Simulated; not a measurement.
# Bi2Te2Se: normal modes, part 3 of 4

Aim: for Bi2Te2Se, relax the cell and compute the harmonic modes.

DFT PBE, scalar-relativistic, plane waves, PAW.

## 4. The reference: the undisturbed cell on the scan's mesh

Contents of input.yaml:

```yaml
crystal:
  lattice:
    - [-2.1753427653, 3.7678041934, 0.0]
    - [-6.5260282959, -3.7678041934, 0.0]
    - [2.1753427653, 1.2559347311, 10.6210791396]
  atoms:
    - { symbol: Bi, position: [0.5, 0.1081445565, 0.8244336694] }
    - { symbol: Bi, position: [0.0, 0.6081445565, 0.8244336694] }
    - { symbol: Bi, position: [0.5, 0.8918554435, 0.1755663306] }
    - { symbol: Bi, position: [0.0, 0.3918554435, 0.1755663306] }
    - { symbol: Te, position: [0.5, 0.7194160576, 0.6582481728] }
    - { symbol: Te, position: [0.0, 0.2194160576, 0.6582481728] }
    - { symbol: Te, position: [0.5, 0.2805839424, 0.3417518272] }
    - { symbol: Te, position: [0.0, 0.7805839424, 0.3417518272] }
    - { symbol: Se, position: [0.5, 0.5, 0.0] }
    - { symbol: Se, position: [0.0, 0.0, 0.0] }
basis:
  ecutwfc: 420
kpoints:
  mp_grid: { grid: [8, 6, 4] }
hamiltonian:
  xc: pbe
scf:
  occupations: { method: gaussian, width: 0.05 }
output:
  forces: true
  stress: true
  eigenvalues: true
  write_density: true
  write_potential: true
  elf: true
  volumetric_format: npy
```

The run is started by

```sh
$ dft run input.yaml --threads 2 --pin off --max-ram 5120MiB --backend cpu --events-out ev --progress --plain --runs-dir out
```

Standard output:

```text
Warning: RAYON_NUM_THREADS=2 ignored (pool sized by the plan → 2); use --threads N
Engine: dft, aarch64-unknown-linux-gnu
Pseudopotentials: kind: paw
Pseudopotential: Bi, paw, valence charge 15, recommended cutoff 420 eV (normal), Bi.paw
Pseudopotential: Te, paw, valence charge 16, recommended cutoff 420 eV (normal), Te.paw
Pseudopotential: Se, paw, valence charge 16, recommended cutoff 420 eV (normal), Se.paw
Functional definition: PBE
  parameter kappa = 0.804
  parameter beta = 0.06672455060314922
  exchange = pbe_x(kappa = kappa, mu = beta*pi^2/3)
  correlation = pbe_c(beta = beta)
Crystal: 10 atoms, lattice volume = 348.213 Å³
Basis set: ecut = 420 eV, 6849 PW (Γ), exchange–correlation on 60×108×150 points (8 copies of the dense FFT grid, shifted against one another)
Bands: 94, of which v1, the nominal top of the filled ones, is band 78 counted from 1 (77 counted from 0)
Symmetry: 8 space group operations
Space group: R-3m (ITA 166), of the structure as read, at distance tolerance 7.0e-5 Å
k-points: 70 of 192
Non-local potential: Bi, projectors of the file, l = 0: 2, l = 1: 2, l = 2: 2, l = 3: 2
Non-local potential: Te, projectors of the file, l = 0: 2, l = 1: 2, l = 2: 2, l = 3: 2
Non-local potential: Se, projectors of the file, l = 0: 2, l = 1: 2, l = 2: 3, l = 3: 1
PAW form: soft (Blöchl's): semilocal exchange-correlation on the pseudo side does not see the compensation charge
PAW one-centre angular grid: Bi, 590 points (default); XC on 64 Gauss nodes
PAW one-centre angular grid: Te, 590 points (default); XC on 64 Gauss nodes
PAW one-centre angular grid: Se, 590 points (default); XC on 64 Gauss nodes
Initial density: superposition of atomic densities (neutral atoms: chi_scale 0, normalization atom), corrected by the library's trained network
Initial wavefunctions: pseudopotential atomic-orbital guess
Functional: x = pbe(κ = 0.804, μ = 0.2195149727645171), c = pbe(β = 0.06672455060314922)
SCF iter   1: F=—  HF=-88447.256410 eV  |F-HF|=—  |Δ(HF+E_count)|=         —  Δρ=1.07e-3  dr2=6.15e-3  ethr=1.77e-3  ⟨swp⟩=6.9  Hψ=25984  notcnv=0  defer=76
preconditioner: auto → Resta (q_TF=auto, 2.387 Å⁻¹)  ε∞=4.0  [insulator: Δε(μ)=0.457 eV  Ē_g=8.549 eV  σ=0.050 eV  W_gap=1.00  n_scr=86 (ndim 8)  ℏωp=14.9 eV  f_vac=0.053  D(μ)=0.00/eV (n_scr^D=0)  ε∞_Penn≈4.0]
SCF iter   2: F=—  HF=-88447.251481 eV  |F-HF|=—  |Δ(HF+E_count)|=   4.93e-3  Δρ=5.60e-4  dr2=8.99e-4  ethr=3.94e-6  ⟨swp⟩=3.0  Hψ=13349  notcnv=0  defer=205
SCF iter   3: F=—  HF=-88447.252050 eV  |F-HF|=—  |Δ(HF+E_count)|=   5.69e-4  Δρ=3.05e-4  dr2=3.45e-4  ethr=5.76e-7  ⟨swp⟩=2.2  Hψ=9340  notcnv=0  defer=205
SCF iter   4: F=—  HF=-88447.252444 eV  |F-HF|=—  |Δ(HF+E_count)|=   3.94e-4  Δρ=1.20e-4  dr2=2.20e-4  ethr=2.21e-7  ⟨swp⟩=2.6  Hψ=10314  notcnv=0  defer=205
SCF iter   5: F=—  HF=-88447.252435 eV  |F-HF|=—  |Δ(HF+E_count)|=   8.89e-6  Δρ=4.53e-5  dr2=1.34e-5  ethr=1.41e-7  ⟨swp⟩=2.0  Hψ=6723  notcnv=0  defer=205
SCF iter   6: F=—  HF=-88447.252211 eV  |F-HF|=—  |Δ(HF+E_count)|=   2.24e-4  Δρ=1.38e-5  dr2=8.42e-7  ethr=8.61e-9  ⟨swp⟩=2.0  Hψ=7817  notcnv=0  defer=205
SCF iter   7: F=-88447.252212 eV  HF=-88447.252212 eV  |F-HF|=2.18e-9  |Δ(HF+E_count)|=   1.29e-6  Δρ=3.45e-6  dr2=4.67e-8  ethr=6.41e-11  ⟨swp⟩=15.0  Hψ=60946  notcnv=0
SCF 1 converged in 7 iterations: F = -88447.252212 eV  dr2 = 4.67e-8
SCF converged after 7 iterations
Free energy (F): -88447.252212 eV
Harris-Foulkes:  -88447.252212 eV  (|F-HF|=2.18e-9)
Internal energy: -88447.252212 eV  (E = F + TS)
E sigma→0 (E₀):  -88447.252212 eV
Fermi energy:    7.964137 eV
--- Per-component energies (eV) ---
  E_band       = -2382.768717
  E_kinetic    = 2158.882831
  E_local      = -18165.784298  (includes V_loc(G=0)·N_el)
  E_nonlocal   = -186.948704
  E_hartree    = 8612.491957
  E_xc         = -1310.493389
  E_vxc        = -1188.525628  (∫ρ·V_xc dr)
  E_paw        = -65122.782827  (= ΣΔE_a)
  E_vpaw       = -2225.382132  (= ΣTr[D̂ρ^β])
  E_aug_tail   = -0.003619  (compensation charges beyond the density's cutoff)
  E_ewald      = -14432.614162
  E_smearing   = -0.000000  (= −TS)
  E_closure    = 0.000000  (closes the sum)
  Σ components = -88447.252212   (vs F -88447.252212, Δ=0.00e0)
--- Forces (eV/Å), atoms counted from 1 ---
  atom   1  Bi     0.00039092     0.00022570     0.00243131
  atom   2  Bi     0.00039092     0.00022570     0.00243131
  atom   3  Bi    -0.00039092    -0.00022570    -0.00243131
  atom   4  Bi    -0.00039092    -0.00022570    -0.00243131
  atom   5  Te    -0.00116944    -0.00067517     0.00007490
  atom   6  Te    -0.00116944    -0.00067517     0.00007490
  atom   7  Te     0.00116944     0.00067517    -0.00007490
  atom   8  Te     0.00116944     0.00067517    -0.00007490
  atom   9  Se     0.00000000     0.00000000     0.00000000
  atom  10  Se     0.00000000     0.00000000     0.00000000
  max |Σ_I F_I| component: 1.17e-17 eV/Å
--- Stress (GPa, compression-positive) ---
        0.016470      -0.003907       0.002712
       -0.003907       0.020981       0.001566
        0.002712       0.001566       0.023423
  P = ⅓ Tr σ = 0.0203 GPa (0.203 kbar)
--- Band table (eV; the first three rows and the last of 70) ---
  k-point 0: bands = ["-39.2381", "-39.2380", "-39.2353", "-39.2353", "-39.2351", "-39.2351", "-39.2220", "-39.2220", "-39.2220", "-39.2219", "-28.4536", "-28.4535", "-28.4534", "-28.4533", "-28.4533", "-28.4532", "-28.4524", "-28.4521", "-28.4464", "-28.4460", "-28.4460", "-28.4455", "-28.4454", "-28.4453", "-28.4448", "-28.4447", "-28.4416", "-28.4414", "-28.4408", "-28.4408", "-15.1162", "-15.1116", "-15.1058", "-15.1058", "-15.1040", "-15.1040", "-15.1017", "-15.0979", "-15.0975", "-15.0972", "-15.0956", "-15.0933", "-15.0932", "-15.0932", "-15.0898", "-15.0898", "-15.0887", "-15.0874", "-15.0871", "-15.0849", "-5.6413", "-4.4927", "-4.4517", "-3.6801", "-3.3217", "-3.1001", "-2.1347", "-1.7919", "-0.8905", "-0.4883", "3.1885", "4.2773", "4.5211", "4.7465", "5.7941", "5.9667", "6.0111", "6.0718", "6.0719", "6.0907", "6.4250", "6.7165", "6.7422", "6.7426", "6.8404", "7.1348", "7.1353", "7.7324", "8.1958", "9.1268", "9.1270", "9.3881", "9.5206", "9.9287", "10.1417", "10.2723", "10.2724", "10.7033", "11.1488", "11.7219", "12.5358", "13.6425", "13.7088", "14.2485"]
  k-point 1: bands = ["-39.2381", "-39.2380", "-39.2353", "-39.2353", "-39.2351", "-39.2351", "-39.2220", "-39.2220", "-39.2220", "-39.2219", "-28.4536", "-28.4535", "-28.4534", "-28.4533", "-28.4533", "-28.4532", "-28.4524", "-28.4521", "-28.4464", "-28.4460", "-28.4460", "-28.4455", "-28.4454", "-28.4453", "-28.4448", "-28.4447", "-28.4416", "-28.4414", "-28.4408", "-28.4408", "-15.1162", "-15.1116", "-15.1058", "-15.1058", "-15.1040", "-15.1040", "-15.1017", "-15.0979", "-15.0974", "-15.0971", "-15.0956", "-15.0933", "-15.0932", "-15.0932", "-15.0898", "-15.0898", "-15.0887", "-15.0874", "-15.0871", "-15.0849", "-5.6347", "-4.5381", "-4.4517", "-3.6114", "-3.3187", "-3.1098", "-2.0910", "-1.8308", "-1.0811", "-0.3143", "3.1144", "4.4808", "4.6121", "4.7659", "5.6056", "5.7063", "5.7105", "6.0697", "6.0698", "6.4185", "6.5174", "6.7761", "6.7764", "6.8312", "6.8799", "7.0870", "7.0874", "7.4738", "8.4196", "9.1509", "9.1997", "9.1999", "9.8801", "9.9145", "9.9413", "10.1960", "10.1960", "10.7850", "11.3751", "11.7716", "12.1320", "13.5157", "13.7221", "13.8953"]
  k-point 2: bands = ["-39.2381", "-39.2380", "-39.2353", "-39.2353", "-39.2351", "-39.2351", "-39.2220", "-39.2220", "-39.2220", "-39.2219", "-28.4536", "-28.4535", "-28.4533", "-28.4533", "-28.4533", "-28.4532", "-28.4524", "-28.4521", "-28.4464", "-28.4460", "-28.4460", "-28.4455", "-28.4454", "-28.4453", "-28.4448", "-28.4447", "-28.4416", "-28.4414", "-28.4409", "-28.4408", "-15.1162", "-15.1116", "-15.1058", "-15.1058", "-15.1040", "-15.1040", "-15.1017", "-15.0979", "-15.0974", "-15.0971", "-15.0956", "-15.0933", "-15.0932", "-15.0932", "-15.0898", "-15.0898", "-15.0887", "-15.0874", "-15.0871", "-15.0849", "-5.6279", "-4.5790", "-4.4516", "-3.5458", "-3.3154", "-3.1196", "-2.0267", "-1.8905", "-1.2141", "-0.1996", "3.0535", "4.7203", "4.7410", "4.7872", "5.3154", "5.5890", "5.6284", "6.0676", "6.0677", "6.1891", "6.6649", "6.8233", "6.8236", "6.9376", "7.0264", "7.0269", "7.2195", "7.2310", "8.5810", "8.8482", "9.2832", "9.2834", "9.7332", "9.8241", "10.1088", "10.1088", "10.6041", "10.8544", "11.5119", "11.5539", "11.7625", "13.5141", "13.6360", "14.1999"]
  k-point 69: bands = ["-39.2380", "-39.2380", "-39.2353", "-39.2353", "-39.2352", "-39.2352", "-39.2220", "-39.2220", "-39.2219", "-39.2219", "-28.4535", "-28.4535", "-28.4533", "-28.4533", "-28.4523", "-28.4523", "-28.4520", "-28.4520", "-28.4461", "-28.4461", "-28.4460", "-28.4460", "-28.4452", "-28.4452", "-28.4451", "-28.4451", "-28.4408", "-28.4408", "-28.4407", "-28.4407", "-15.1162", "-15.1162", "-15.1116", "-15.1116", "-15.1017", "-15.1017", "-15.0980", "-15.0980", "-15.0974", "-15.0974", "-15.0932", "-15.0932", "-15.0887", "-15.0887", "-15.0874", "-15.0874", "-15.0872", "-15.0872", "-15.0849", "-15.0849", "-4.4517", "-4.4517", "-3.3217", "-3.3217", "-3.1000", "-3.1000", "-2.1348", "-2.1348", "-1.7919", "-1.7919", "3.1886", "3.1886", "4.2774", "4.2774", "4.5212", "4.5212", "4.7464", "4.7464", "5.7939", "5.7939", "6.0113", "6.0113", "6.4252", "6.4252", "6.7163", "6.7163", "6.8405", "6.8405", "9.3882", "9.3882", "9.5207", "9.5207", "10.1415", "10.1415", "10.7032", "10.7032", "11.1487", "11.1487", "11.7218", "11.7218", "12.5359", "12.5359", "13.7088", "13.7088"]
```

Wall time 88 s (2 threads of Arm Neoverse V2, shared host); peak memory 1.7 GiB.

Density in a lattice plane of the grid's cell (edges 7.54 and 10.91 Å, at 0.000 of the third edge), which holds Bi and Te and Se.

Values in e/Å³, 12 rows by 8 columns:
```
 0.74  0.15  0.02  0.03  0.15  0.77  0.28  0.38
 0.06  0.06  0.07  0.09  1.36  7.56  0.58  0.07
 0.04  0.25  0.60  0.32  0.66  1.40  0.13  0.03
 0.08  1.90 13.59  0.43  0.08  0.07  0.05  0.02
 0.08  0.69  0.86  0.11  0.02  0.02  0.02  0.02
 0.04  0.08  0.06  0.02  0.01  0.02  0.06  0.08
 0.08  0.02  0.02  0.02  0.02  0.11  0.86  0.69
 0.08  0.02  0.05  0.07  0.08  0.43 13.59  1.90
 0.04  0.03  0.13  1.40  0.66  0.32  0.60  0.25
 0.06  0.07  0.58  7.56  1.36  0.09  0.07  0.06
 0.74  0.38  0.28  0.77  0.15  0.03  0.02  0.15
45.31  0.67  0.06  0.04  0.06  0.04  0.06  0.67
```
Columns run along the first of these edges and rows up along the second, over one cell in 8 and 12 even steps from the bottom left corner. Atoms in the plane (fractional): Bi at (0.61, 0.82), Bi at (0.39, 0.18), Te at (0.22, 0.66), Te at (0.78, 0.34), Se at (0.00, 0.00).

ELF in the same plane.

Ten even steps from ' ' (0.01) to '@' (0.78):
```
##@@@@==        ..--====--**@@@@
@@%%==        ..==++++++==--##@@
--..  ........--++::..--++::::==
  ..--++****++==++..  ====..    
..==##**++**%%++==++++==::..    
--##**::..==##**------::..      
++##==    ==%%++........        
**%%**--++##%%--                
::%%@@%%@@%%==                  
  ::****==..          ..==****::
::                  ==%%@@%%@@%%
**                --%%##++--**%%
++        ........++%%==    ==##
--      ..::------**##==..::**##
..    ..::==++++==++%%**++**##==
      ..====  ..++==++****++--..
--==::::++--..::++--........  ..
@@@@##--==++++++==..        ==%%
##@@@@**--====--..        ==@@@@
..**@@**..              ..**@@**
```
Columns run along the first of these edges and rows up along the second, over one cell in 16 and 20 even steps from the bottom left corner. Atoms in the plane (fractional): Bi at (0.61, 0.82), Bi at (0.39, 0.18), Te at (0.22, 0.66), Te at (0.78, 0.34), Se at (0.00, 0.00).

Both are smooth fields of the valence electrons: close to the nuclei they are not physical.

Maxima of ELF outside the ion cores: 0.80 in the shell around Se, 0.9 Å from Se; 0.77 beside Te, off the lines to its neighbours, 1.4 Å from Te; 0.68 on the Te–Bi line, 1.3 Å from Te.

The cell is repeated 2 times, 10 atoms in all. Reference values: F = -88447.2522 eV; pressure 0.02 GPa; largest force 0.002 eV/Å; gap on the mesh 0.46 eV.

(Part 3 of 4 ends here.)
